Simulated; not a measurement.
## HfAu2: the effect of functional

HfAu2:

```
Au Hf
1.0
    -1.77286    1.77286    4.35630
     1.77286   -1.77286    4.35630
     1.77286    1.77286   -4.35630
Au Hf
2 1
Cartesian
  0.0000 0.0000 2.8982
  0.0000 0.0000 5.8144
  0.0000 0.0000 0.0000
```

The cell comes from a database or a generator and needn't be the stable form of this composition.

Alike in all runs:

| Quantity | Value |
| --- | --- |
| Program | unnamed code |
| Task | projected density of states |
| Potentials or basis | built-in PAW |
| k mesh | 6 × 6 × 6 |
| Occupations | fermi-dirac, width 0.05 eV |
| Spin | no spin polarisation |

| functional | cutoff | pressure (GPa) |
| --- | --- | --- |
| LDA | 420 eV (not typed: the program's choice for these potentials) | -7.2 |
| PBEsol | 420 eV (not typed: the program's choice for these potentials) | ? |
| r2SCAN | 500 eV (not typed: the program's choice for these potentials) | 0.8 |
| HSE06 | 420 eV (not typed: the program's choice for these potentials) | 1.0 |
| PBE0 | 420 eV (not typed: the program's choice for these potentials) | 1.0 |
| r2SCAN0 | 500 eV (not typed: the program's choice for these potentials) | -1.0 |

Task: What does the run with functional PBEsol give?

Result: Pressure -2.8 GPa.

Caveats: all runs use coarse meshes; the PAW data sets come from PBE, with cores solved anew for the run's functional, which leaves a small shift of forces and pressure; the density of states is complete only up to the lowest level of the last band computed; the thresholds are loose for stress (some runs).

Cost: 6 timed runs behind this (inputs of 3 atoms) took 4.6 s to 2.1 min of wall time each (median 42 s), on 2 threads of Arm Neoverse V2. Launch command: `dft run input.yaml --threads 2 --pin off --max-ram 5632MiB --backend cpu --events-out ev --progress --plain --runs-dir out`. The hosts were shared, so the times are rough. The program was a development build.
